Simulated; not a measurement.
# InSe: a two-dimensional strain map

Aim: for InSe, strain the cell in the xy plane and along z independently.

A COD entry behind a cell of this session may itself be a prediction, so a difference from it is no test against experiment.

Computed with an electronic-structure code (DFT r2SCAN, scalar-relativistic, plane waves, PAW, unless a step's input says otherwise).

### 1 The starting structure

Symmetry: R3m, No. 160, trigonal system. The conventional cell has a = 4.000 Å, b = 4.000 Å, c = 24.950 Å, α = 90.00°, β = 90.00°, γ = 120.00°. Around In (site symmetry 3m) lie 3 Se at 2.64 Å and 1 In at 2.80 Å. Se (site symmetry 3m) is surrounded by 3 In at 2.64 Å.

As a file:

```
In Se
1.0
     2.00000    1.15470    8.31667
    -2.00000    1.15470    8.31667
     0.00000   -2.30940    8.31667
In Se
2 2
Direct
  0.00000 0.00000 0.00000
  0.11220 0.11220 0.11220
  0.61550 0.61550 0.61550
  0.83000 0.83000 0.83000
```

Source of the structure: the Crystallography Open Database.

### 2 Quick check of gap, pressure and forces

The input, input.yaml:

```yaml
crystal:
  lattice:
    - [1.9999996503, 1.1547003365, 8.31667]
    - [-1.9999996503, 1.1547003365, 8.31667]
    - [0.0, -2.309400673, 8.31667]
  atoms:
    - { symbol: In, position: [0.0, 0.0, 0.0] }
    - { symbol: In, position: [0.1122, 0.1122, 0.1122] }
    - { symbol: Se, position: [0.6155, 0.6155, 0.6155] }
    - { symbol: Se, position: [0.83, 0.83, 0.83] }
basis:
  ecutwfc: 500
kpoints:
  mp_grid: { grid: [6, 6, 6] }
hamiltonian:
  xc: r2scan
scf:
  occupations: { method: gaussian, width: 0.1 }
output:
  forces: true
  stress: true
  eigenvalues: true
```

Run with:

```bash
> dft run input.yaml --threads 1 --pin off --max-ram 2560MiB --backend cpu --events-out ev --progress --plain --runs-dir out
```

The program printed, cut to the lines that bear on the results:

```text
Warning: RAYON_NUM_THREADS=1 ignored (pool sized by the plan → 1); use --threads N
[...]
Pseudopotentials: kind: paw
Pseudopotential: In, paw, valence charge 13, recommended cutoff 500 eV (meta_gga), In.paw
Pseudopotential: Se, paw, valence charge 16, recommended cutoff 500 eV (meta_gga), Se.paw
Functional definition: r2SCAN
[...]
Crystal: 4 atoms, lattice volume = 115.239 Å³
Basis set: ecut = 500 eV, 2947 PW (Γ), FFT grids on a1−a3, a2−a3, a3, exchange–correlation on 120×120×256 points (64 copies of the dense FFT grid, shifted against one another)
Bands: 35, of which v1, the nominal top of the filled ones, is band 29 counted from 1 (28 counted from 0)
Symmetry: 6 space group operations
[...]
SCF iter   7: F=-22182.576767 eV  HF=-22182.576767 eV  |F-HF|=1.76e-8  |Δ(HF+E_count)|=   2.56e-7  Δρ=4.92e-6  dr2=3.89e-8  dr2_τ=2.62e-9  ethr=1.72e-10  ⟨swp⟩=6.8  Hψ=4476  notcnv=0
[...]
SCF converged after 7 iterations
Free energy (F): -22182.576767 eV
[...]
E sigma→0 (E₀):  -22182.576767 eV
Fermi energy:    7.696287 eV
[...]
--- Forces (eV/Å), atoms counted from 1 ---
  atom   1  In     0.00000000    -0.00000000     0.08786248
  atom   2  In     0.00000000     0.00000000    -0.08420878
  atom   3  Se     0.00000000    -0.00000000     0.07422394
  atom   4  Se     0.00000000     0.00000000    -0.07788787
[...]
--- Stress (GPa, compression-positive) ---
        1.464327       0.000000       0.000000
        0.000000       1.464327      -0.000000
        0.000000      -0.000000       0.849130
  P = ⅓ Tr σ = 1.2593 GPa (12.593 kbar)
--- Band table (eV; the first three rows and the last of 32) ---
[...]
```

It took 12 s on 1 thread of Intel Xeon 6975P-C (Granite Rapids), shared host; peak memory 0.65 GiB.

No relaxation comes first: the listed cell is the starting point.

### 3 The reference: the undisturbed cell on the scan's mesh

Edit input.yaml of step 2 so:

```diff
@@ -13,3 +13,3 @@
 kpoints:
-  mp_grid: { grid: [6, 6, 6] }
+  mp_grid: { grid: [12, 12, 12] }
 hamiltonian:
@@ -17,3 +17,3 @@
 scf:
-  occupations: { method: gaussian, width: 0.1 }
+  occupations: { method: gaussian, width: 0.05 }
 output:
@@ -22 +22,5 @@
   eigenvalues: true
+  write_density: true
+  write_potential: true
+  elf: true
+  volumetric_format: npy
```

Run with:

```bash
> dft run input.yaml --threads 1 --pin off --max-ram 2560MiB --backend cpu --events-out ev --progress --plain --runs-dir out
```

The program printed:

```text
Warning: RAYON_NUM_THREADS=1 ignored (pool sized by the plan → 1); use --threads N
basis.fft_grid_basis auto: the FFT boxes are laid along the combinations [[1, -1, 0], [0, 1, 0], [0, -1, 1]] of the cell's own vectors, 4.000, 8.631 and 4.000 Å long. The dense box has 30×64×30 points. Along the cell's own vectors, as sized, it would have 64×64×64, 4.55 times as many. Of the 6 symmetry operations that the crystal satisfies within crystal.symmetry.tolerance (time reversal apart; of a slab, those that keep its plane) the dense box along the cell's own vectors carries 6, and the one as laid loses 4 of those. basis.fft_grid_basis: typed keeps the cell's own vectors: state it where this run's energies or levels are differenced outside the engine with another run's, or held beside a run that keeps those vectors. Those combinations have planes normal to reciprocal vector 3, as the cell's own vectors have. Each planar average written beside output.write_density, output.write_potential has a row for each plane of the box: 30. The volumetric files lie along those combinations, not along the cell's own vectors: a cube or XSF file states them, and fields.json those of NumPy files.
Engine: dft, x86_64-unknown-linux-gnu
[... 4 set-up lines as earlier in the session ...]
  parameter k0 = 0.174
  parameter k1 = 0.065
  parameter a1 = 4.9479
  exchange = r2scan_x(k0 = k0, k1 = k1, a1 = a1)
  correlation = r2scan_c
Crystal: 4 atoms, lattice volume = 115.239 Å³
Basis set: ecut = 500 eV, 2947 PW (Γ), FFT grids on a1−a2, a2, −a2+a3, exchange–correlation on 120×256×120 points (64 copies of the dense FFT grid, shifted against one another)
Bands: 35, of which v1, the nominal top of the filled ones, is band 29 counted from 1 (28 counted from 0)
[... 1 set-up line as earlier in the session ...]
Space group: R3m (ITA 160), of the structure as read, at distance tolerance 4.9e-5 Å
k-points: 189 of 1728 (time reversal used)
Non-local potential: In, projectors of the file, l = 0: 2, l = 1: 2, l = 2: 2, l = 3: 2
Non-local potential: Se, projectors of the file, l = 0: 2, l = 1: 2, l = 2: 3, l = 3: 1
PAW form: soft (Blöchl's): semilocal exchange-correlation on the pseudo side does not see the compensation charge
PAW frozen core: In, regenerated for the run's functional (the file was generated under x = pbe(κ = 0.804, μ = 0.2195149727645171), c = pbe(β = 0.06672455060314922))
PAW frozen core: Se, regenerated for the run's functional (the file was generated under x = pbe(κ = 0.804, μ = 0.2195149727645171), c = pbe(β = 0.06672455060314922))
PAW one-centre angular grid: In, 590 points (default); XC on 289 of its mesh's 2783 points in the sphere
PAW one-centre angular grid: Se, 590 points (default); XC on 160 Gauss nodes
Initial density: superposition of atomic densities (neutral atoms: chi_scale 0, normalization atom), corrected by the library's trained network
Initial wavefunctions: pseudopotential atomic-orbital guess
Functional: x = r2scan, c = r2scan; τ floored in thin density (d = 2e-4 eV/Å³)
SCF iter   1: F=—  HF=-22182.568260 eV  |F-HF|=—  |Δ(HF+E_count)|=         —  Δρ=6.05e-3  dr2=3.20e-2  dr2_τ=1.57e-2  ethr=1.77e-3  ⟨swp⟩=6.8  Hψ=28530  notcnv=0
preconditioner: auto → Resta (q_TF=auto, 2.433 Å⁻¹)  ε∞=3.1  [insulator: Δε(μ)=0.797 eV  Ē_g=14.783 eV  σ=0.050 eV  W_gap=1.00  n_scr=30 (ndim 8)  ℏωp=21.3 eV  f_vac=0.076  D(μ)=0.00/eV (n_scr^D=0)  ε∞_Penn≈3.1]
SCF iter   2: F=—  HF=-22182.581064 eV  |F-HF|=—  |Δ(HF+E_count)|=   1.28e-2  Δρ=2.49e-3  dr2=5.13e-3  dr2_τ=2.29e-4  ethr=5.52e-5  ⟨swp⟩=2.0  Hψ=12624  notcnv=0  defer=223
SCF iter   3: F=—  HF=-22182.581335 eV  |F-HF|=—  |Δ(HF+E_count)|=   2.71e-4  Δρ=7.03e-4  dr2=4.86e-4  dr2_τ=1.37e-5  ethr=8.85e-6  ⟨swp⟩=2.1  Hψ=9705  notcnv=0  defer=223
SCF iter   4: F=—  HF=-22182.581429 eV  |F-HF|=—  |Δ(HF+E_count)|=   9.36e-5  Δρ=1.68e-4  dr2=3.72e-5  dr2_τ=1.50e-6  ethr=8.37e-7  ⟨swp⟩=3.0  Hψ=11873  notcnv=0  defer=223
SCF iter   5: F=—  HF=-22182.581434 eV  |F-HF|=—  |Δ(HF+E_count)|=   4.81e-6  Δρ=5.45e-5  dr2=4.99e-6  dr2_τ=1.21e-7  ethr=6.42e-8  ⟨swp⟩=2.0  Hψ=11873  notcnv=0  defer=223
SCF iter   6: F=—  HF=-22182.581435 eV  |F-HF|=—  |Δ(HF+E_count)|=   1.59e-6  Δρ=1.65e-5  dr2=6.29e-7  dr2_τ=1.33e-8  ethr=8.60e-9  ⟨swp⟩=2.0  Hψ=9490  notcnv=0  defer=223
SCF iter   7: F=-22182.581435 eV  HF=-22182.581435 eV  |F-HF|=1.80e-8  |Δ(HF+E_count)|=   2.54e-7  Δρ=4.89e-6  dr2=3.78e-8  dr2_τ=2.66e-9  ethr=1.72e-10  ⟨swp⟩=13.9  Hψ=48581  notcnv=0
SCF 1 converged in 7 iterations: F = -22182.581435 eV  dr2 = 3.78e-8
  Residual-converged pass: ⟨swp⟩=1.0  Hψ=7374  notcnv=0  max |occ|·‖R‖ = 7.0e-9 eV (tolerance 1.0e-8 eV)  dr2=3.78e-8  dr2_τ=2.66e-9  dr2_onsite=3.23e-9  max |Δocc| = 1.7e-41
SCF converged after 7 iterations
Free energy (F): -22182.581435 eV
Harris-Foulkes:  -22182.581435 eV  (|F-HF|=1.80e-8)
Internal energy: -22182.581435 eV  (E = F + TS)
E sigma→0 (E₀):  -22182.581435 eV
Fermi energy:    7.695192 eV
--- Per-component energies (eV) ---
  E_band       = -944.385901
  E_kinetic    = 723.437059
  E_local      = -7845.813946  (includes V_loc(G=0)·N_el)
  E_nonlocal   = -454.869526
  E_hartree    = 3622.525779
  E_xc         = -598.175310
  E_vxc        = -424.371402  (∫ρ·V_xc dr)
  E_paw        = -12219.649628  (= ΣΔE_a)
  E_vpaw       = -212.942305  (= ΣTr[D̂ρ^β])
  E_aug_tail   = -0.000398  (compensation charges beyond the density's cutoff)
  E_vtau       = 25.127443  (kinetic-family band-sum trace: ∫τ·v_τ [+ j·A + Jᵃ·Aᵃ] dr)
  E_ewald      = -5408.437017
  E_core_change = -1.598449  (= ΣΔE_core)
  E_smearing   = -0.000000  (= −TS)
  E_closure    = -0.000000  (closes the sum)
  Σ components = -22182.581435   (vs F -22182.581435, Δ=0.00e0)
--- Forces (eV/Å), atoms counted from 1 ---
  atom   1  In     0.00000000    -0.00000000     0.08955000
  atom   2  In     0.00000000     0.00000000    -0.08577586
  atom   3  Se     0.00000000    -0.00000000     0.07307048
  atom   4  Se     0.00000000     0.00000000    -0.07685504
  max |Σ_I F_I| component: 1.04e-5 eV/Å
--- Stress (GPa, compression-positive) ---
        1.434608       0.000000       0.000000
        0.000000       1.434608      -0.000000
        0.000000      -0.000000       0.860380
  P = ⅓ Tr σ = 1.2432 GPa (12.432 kbar)
--- Band table (eV; the first three rows and the last of 189) ---
  k-point 0: bands = ["-40.9999", "-40.9999", "-40.9969", "-40.9969", "-40.9731", "-40.9731", "-40.9714", "-40.9714", "-40.9619", "-40.9608", "-8.1057", "-7.9180", "-7.9180", "-7.8346", "-7.8346", "-7.8140", "-7.8140", "-7.6266", "-7.6266", "-7.6193", "-6.8392", "-6.3536", "0.7189", "3.8825", "5.6765", "5.8503", "5.8503", "5.9829", "5.9829", "9.3920", "9.8455", "11.9684", "11.9684", "12.8461", "13.1938"]
  k-point 1: bands = ["-40.9999", "-40.9999", "-40.9969", "-40.9969", "-40.9731", "-40.9731", "-40.9714", "-40.9714", "-40.9619", "-40.9608", "-8.1070", "-7.9486", "-7.9163", "-7.8679", "-7.8292", "-7.8159", "-7.8107", "-7.6534", "-7.6272", "-7.5806", "-6.7529", "-6.2844", "0.7770", "3.7409", "5.2886", "5.6698", "5.7540", "5.9079", "6.0363", "9.5563", "10.2296", "11.5498", "12.0385", "12.7736", "13.0801"]
  k-point 2: bands = ["-40.9999", "-40.9999", "-40.9969", "-40.9968", "-40.9731", "-40.9731", "-40.9715", "-40.9714", "-40.9619", "-40.9608", "-8.1194", "-8.0072", "-7.9441", "-7.9128", "-7.8213", "-7.8144", "-7.8005", "-7.6702", "-7.6290", "-7.5398", "-6.5248", "-6.0962", "0.9294", "3.3150", "4.4548", "5.3786", "5.5201", "5.7026", "6.1534", "9.7606", "10.3713", "11.3949", "12.1914", "12.2171", "13.5184"]
  k-point 188: bands = ["-40.9999", "-40.9999", "-40.9969", "-40.9969", "-40.9731", "-40.9731", "-40.9714", "-40.9714", "-40.9619", "-40.9608", "-8.1054", "-7.9182", "-7.9182", "-7.8344", "-7.8344", "-7.8140", "-7.8140", "-7.6316", "-7.6264", "-7.6264", "-6.6838", "-6.5179", "1.1411", "2.7902", "5.7790", "5.7790", "6.0622", "6.0622", "7.2867", "8.1037", "9.8963", "11.8715", "11.8715", "13.3463", "13.3463"]
```

Wall time 90 s (1 thread of Intel Xeon 6975P-C (Granite Rapids), shared host); peak memory 1.2 GiB.

Axes a, b and c in the maps are those of this run's conventional cell (a, b, c = 4.000, 4.000, 24.950 Å).

Density in a lattice plane of the grid's cell (edges 4.00 and 24.95 Å, at 0.000 of the third edge), which holds In and Se.

Values in e/Å³, 12 rows by 6 columns:
```
 0.03  0.04  0.09  0.13  0.09  0.04
40.84  2.27  0.22  0.06  0.22  2.29
 0.04  0.05  0.09  0.14  0.09  0.05
 0.25  0.20  0.17  0.24  0.17  0.20
 1.20  0.47  0.09  0.03  0.09  0.47
 0.02  0.05  0.22  0.39  0.21  0.05
 0.02  0.03  0.09  0.14  0.09  0.03
 0.02  0.05  0.17  0.31  0.17  0.05
 0.01  0.03  0.09  0.15  0.09  0.03
 0.11  0.12  0.21  0.31  0.21  0.12
 2.08  0.59  0.09  0.04  0.09  0.59
13.12  2.62  0.18  0.10  0.18  2.62
```
Columns run along the first of these edges and rows up along the second, over one cell in 6 and 12 even steps from the bottom left corner. Atoms in the plane (fractional): In at (0.00, 0.00), In at (0.00, 0.11), Se at (0.00, 0.62), Se at (0.00, 0.83).

ELF in the same plane.

Ten even steps from ' ' (0.00) to '@' (0.82):
```
..::##%%##::
::  ..--..  
%%@@**  **@@
%%@@==..==@@
....------..
  ..--==--..
%%%%==..==%%
++@@##  ##@@
==..  ::  ..
  ..##@@##..
  ..::::::..
    --==--  
  ..::::::..
  ..**%%**..
    ==##==  
    --++--  
::::##%%##::
  ::::..::::
++**==  ==**
  ::::--::::
```
Columns run along the first of these edges and rows up along the second, over one cell in 6 and 20 even steps from the bottom left corner. Atoms in the plane (fractional): In at (0.00, 0.00), In at (0.00, 0.11), Se at (0.00, 0.62), Se at (0.00, 0.83).

Both are smooth fields of the valence electrons: close to the nuclei they are not physical.

Maxima of ELF outside the ion cores: 0.87 beside Se, off the lines to its neighbours, 0.9 Å from Se; 0.81 on the Se–In line, 0.9 Å from Se; 0.63 between the atoms, 1.5 Å from In.

Reference values: F = -22182.5814 eV; pressure 1.24 GPa; largest force 0.090 eV/Å; gap on the mesh 0.82 eV.

### 4 Next: a two-dimensional strain map

The cell is strained by p along both x and y and by q along z, with fractional coordinates fixed.

### 5 p = -0.080, q = -0.080

Edit input.yaml of step 3 so:

```diff
@@ -2,5 +2,5 @@
   lattice:
-    - [1.9999996503, 1.1547003365, 8.31667]
-    - [-1.9999996503, 1.1547003365, 8.31667]
-    - [0.0, -2.309400673, 8.31667]
+    - [1.8399996783, 1.0623243096, 7.6513364]
+    - [-1.8399996783, 1.0623243096, 7.6513364]
+    - [0.0, -2.1246486191, 7.6513364]
   atoms:
@@ -22,5 +22 @@
   eigenvalues: true
-  write_density: true
-  write_potential: true
-  elf: true
-  volumetric_format: npy
```

Run with:

```bash
> dft run input.yaml --threads 1 --pin off --max-ram 2560MiB --backend cpu --events-out ev --progress --plain --runs-dir out
```

The program printed, cut to the lines that bear on the results:

```text
Warning: RAYON_NUM_THREADS=1 ignored (pool sized by the plan → 1); use --threads N
[...]
[... 4 set-up lines as earlier in the session ...]
[...]
Crystal: 4 atoms, lattice volume = 89.735 Å³
[...]
--- Forces (eV/Å), atoms counted from 1 ---
  atom   1  In     0.00000000     0.00000000     1.38306463
  atom   2  In     0.00000000    -0.00000000    -1.35055602
  atom   3  Se    -0.00000000    -0.00000000    -2.59278166
  atom   4  Se    -0.00000000     0.00000000     2.56029246
[...]
--- Stress (GPa, compression-positive) ---
       27.462698       0.000000       0.000000
        0.000000      27.462698      -0.000000
        0.000000      -0.000000      24.871754
  P = ⅓ Tr σ = 26.5990 GPa (265.990 kbar)
--- Band table (eV; the first three rows and the last of 189) ---
[...]
```

Wall time 48 s (1 thread of Intel Xeon 6975P-C (Granite Rapids), shared host); peak memory 0.91 GiB.

### 6 At p = -0.080, q = 0.000

Edit input.yaml of step 5 so:

```diff
@@ -2,5 +2,5 @@
   lattice:
-    - [1.8399996783, 1.0623243096, 7.6513364]
-    - [-1.8399996783, 1.0623243096, 7.6513364]
-    - [0.0, -2.1246486191, 7.6513364]
+    - [1.8399996783, 1.0623243096, 8.31667]
+    - [-1.8399996783, 1.0623243096, 8.31667]
+    - [0.0, -2.1246486191, 8.31667]
   atoms:
```

Run with:

```bash
> dft run input.yaml --threads 1 --pin off --max-ram 2560MiB --backend cpu --events-out ev --progress --plain --runs-dir out
```

The program printed, cut to the lines that bear on the results:

```text
[...]
SCF converged after 7 iterations
Free energy (F): -22181.578505 eV
[...]
E sigma→0 (E₀):  -22181.578505 eV
Fermi energy:    10.139323 eV
[...]
--- Forces (eV/Å), atoms counted from 1 ---
  atom   1  In    -0.00000000     0.00000000     1.96672466
  atom   2  In     0.00000000    -0.00000000    -1.95551915
  atom   3  Se     0.00000000    -0.00000000    -1.66343191
  atom   4  Se    -0.00000000     0.00000000     1.65222751
[...]
--- Stress (GPa, compression-positive) ---
       19.319254      -0.000000      -0.000000
       -0.000000      19.319254      -0.000000
       -0.000000      -0.000000       9.403116
  P = ⅓ Tr σ = 16.0139 GPa (160.139 kbar)
--- Band table (eV; the first three rows and the last of 189) ---
[...]
```

It took 49 s on 1 thread of Intel Xeon 6975P-C (Granite Rapids), shared host; peak memory 0.94 GiB.

### 7 Point p = -0.080, q = 0.080

Edit input.yaml of step 6 so:

```diff
@@ -2,5 +2,5 @@
   lattice:
-    - [1.8399996783, 1.0623243096, 8.31667]
-    - [-1.8399996783, 1.0623243096, 8.31667]
-    - [0.0, -2.1246486191, 8.31667]
+    - [1.8399996783, 1.0623243096, 8.9820036]
+    - [-1.8399996783, 1.0623243096, 8.9820036]
+    - [0.0, -2.1246486191, 8.9820036]
   atoms:
```

Run with:

```bash
> dft run input.yaml --threads 1 --pin off --max-ram 2560MiB --backend cpu --events-out ev --progress --plain --runs-dir out
```

The program printed, cut to the lines that bear on the results:

```text
[...]
SCF converged after 7 iterations
Free energy (F): -22181.784441 eV
[...]
E sigma→0 (E₀):  -22181.784441 eV
Fermi energy:    8.630228 eV
[...]
--- Forces (eV/Å), atoms counted from 1 ---
  atom   1  In     0.00000000     0.00000000     1.68729585
  atom   2  In     0.00000000    -0.00000000    -1.68663977
  atom   3  Se     0.00000000    -0.00000000    -0.70754548
  atom   4  Se     0.00000000     0.00000000     0.70689162
[...]
--- Stress (GPa, compression-positive) ---
       13.642635       0.000000       0.000000
        0.000000      13.642635      -0.000000
        0.000000      -0.000000      -0.237409
  P = ⅓ Tr σ = 9.0160 GPa (90.160 kbar)
--- Band table (eV; the first three rows and the last of 189) ---
[...]
```

Run time: 54 s. Hardware: 1 thread of Intel Xeon 6975P-C (Granite Rapids), shared host; peak memory 1 GiB.

### 8 p = 0.000, q = -0.080

Edit input.yaml of step 7 so:

```diff
@@ -2,5 +2,5 @@
   lattice:
-    - [1.8399996783, 1.0623243096, 8.9820036]
-    - [-1.8399996783, 1.0623243096, 8.9820036]
-    - [0.0, -2.1246486191, 8.9820036]
+    - [1.9999996503, 1.1547003365, 7.6513364]
+    - [-1.9999996503, 1.1547003365, 7.6513364]
+    - [0.0, -2.309400673, 7.6513364]
   atoms:
```

Run with:

```bash
> dft run input.yaml --threads 1 --pin off --max-ram 2560MiB --backend cpu --events-out ev --progress --plain --runs-dir out
```

The program printed, cut to the lines that bear on the results:

```text
Warning: RAYON_NUM_THREADS=1 ignored (pool sized by the plan → 1); use --threads N
[...]
[... 4 set-up lines as earlier in the session ...]
[...]
Crystal: 4 atoms, lattice volume = 106.020 Å³
[...]
--- Forces (eV/Å), atoms counted from 1 ---
  atom   1  In    -0.00000000    -0.00000000    -0.85984468
  atom   2  In     0.00000000     0.00000000     0.86424376
  atom   3  Se    -0.00000000    -0.00000000    -0.52995243
  atom   4  Se     0.00000000     0.00000000     0.52554878
[...]
--- Stress (GPa, compression-positive) ---
        4.790405      -0.000000       0.000000
       -0.000000       4.790405      -0.000000
        0.000000      -0.000000      11.672534
  P = ⅓ Tr σ = 7.0844 GPa (70.844 kbar)
--- Band table (eV; the first three rows and the last of 189) ---
[...]
```

Run time: 59 s. Hardware: 1 thread of Intel Xeon 6975P-C (Granite Rapids), shared host; peak memory 1 GiB.

### 9 At p = 0.000, q = 0.080

Edit input.yaml of step 8 so:

```diff
@@ -2,5 +2,5 @@
   lattice:
-    - [1.9999996503, 1.1547003365, 7.6513364]
-    - [-1.9999996503, 1.1547003365, 7.6513364]
-    - [0.0, -2.309400673, 7.6513364]
+    - [1.9999996503, 1.1547003365, 8.9820036]
+    - [-1.9999996503, 1.1547003365, 8.9820036]
+    - [0.0, -2.309400673, 8.9820036]
   atoms:
```

Run with:

```bash
> dft run input.yaml --threads 1 --pin off --max-ram 2560MiB --backend cpu --events-out ev --progress --plain --runs-dir out
```

The program printed, cut to the lines that bear on the results:

```text
[...]
SCF converged after 7 iterations
Free energy (F): -22182.434350 eV
[...]
E sigma→0 (E₀):  -22182.434350 eV
Fermi energy:    6.468383 eV
[...]
--- Forces (eV/Å), atoms counted from 1 ---
  atom   1  In     0.00000000    -0.00000000     0.16242647
  atom   2  In     0.00000000     0.00000000    -0.16194368
  atom   3  Se     0.00000000    -0.00000000     0.69436961
  atom   4  Se     0.00000000     0.00000000    -0.69486970
[...]
--- Stress (GPa, compression-positive) ---
       -0.633168       0.000000       0.000000
        0.000000      -0.633168       0.000000
       -0.000000       0.000000      -5.430405
  P = ⅓ Tr σ = -2.2322 GPa (-22.322 kbar)
--- Band table (eV; the first three rows and the last of 189) ---
[...]
```

It took 66 s on 1 thread of Intel Xeon 6975P-C (Granite Rapids), shared host; peak memory 1.1 GiB.

### 10 At p = 0.080, q = -0.080

Edit input.yaml of step 9 so:

```diff
@@ -2,5 +2,5 @@
   lattice:
-    - [1.9999996503, 1.1547003365, 8.9820036]
-    - [-1.9999996503, 1.1547003365, 8.9820036]
-    - [0.0, -2.309400673, 8.9820036]
+    - [2.1599996223, 1.2470763634, 7.6513364]
+    - [-2.1599996223, 1.2470763634, 7.6513364]
+    - [0.0, -2.4941527268, 7.6513364]
   atoms:
```

Run with:

```bash
> dft run input.yaml --threads 1 --pin off --max-ram 2560MiB --backend cpu --events-out ev --progress --plain --runs-dir out
```

The program printed, cut to the lines that bear on the results:

```text
[...]
SCF converged after 7 iterations
Free energy (F): -22182.136752 eV
[...]
E sigma→0 (E₀):  -22182.136751 eV
Entropy (-TS):   -0.000002 eV (-0.000 meV/atom)
Fermi energy:    6.668717 eV
[...]
--- Forces (eV/Å), atoms counted from 1 ---
  atom   1  In     0.00000000    -0.00000000    -2.06642771
  atom   2  In     0.00000000     0.00000000     2.02243332
  atom   3  Se     0.00000000     0.00000000     0.48195364
  atom   4  Se     0.00000000    -0.00000000    -0.43797372
[...]
--- Stress (GPa, compression-positive) ---
       -5.309057       0.000000       0.000000
        0.000000      -5.309057       0.000000
        0.000000       0.000000       5.495542
  P = ⅓ Tr σ = -1.7075 GPa (-17.075 kbar)
--- Band table (eV; the first three rows and the last of 189) ---
[...]
```

Wall time 69 s (1 thread of Intel Xeon 6975P-C (Granite Rapids), shared host); peak memory 1.1 GiB.

[end of part 1 of 2]
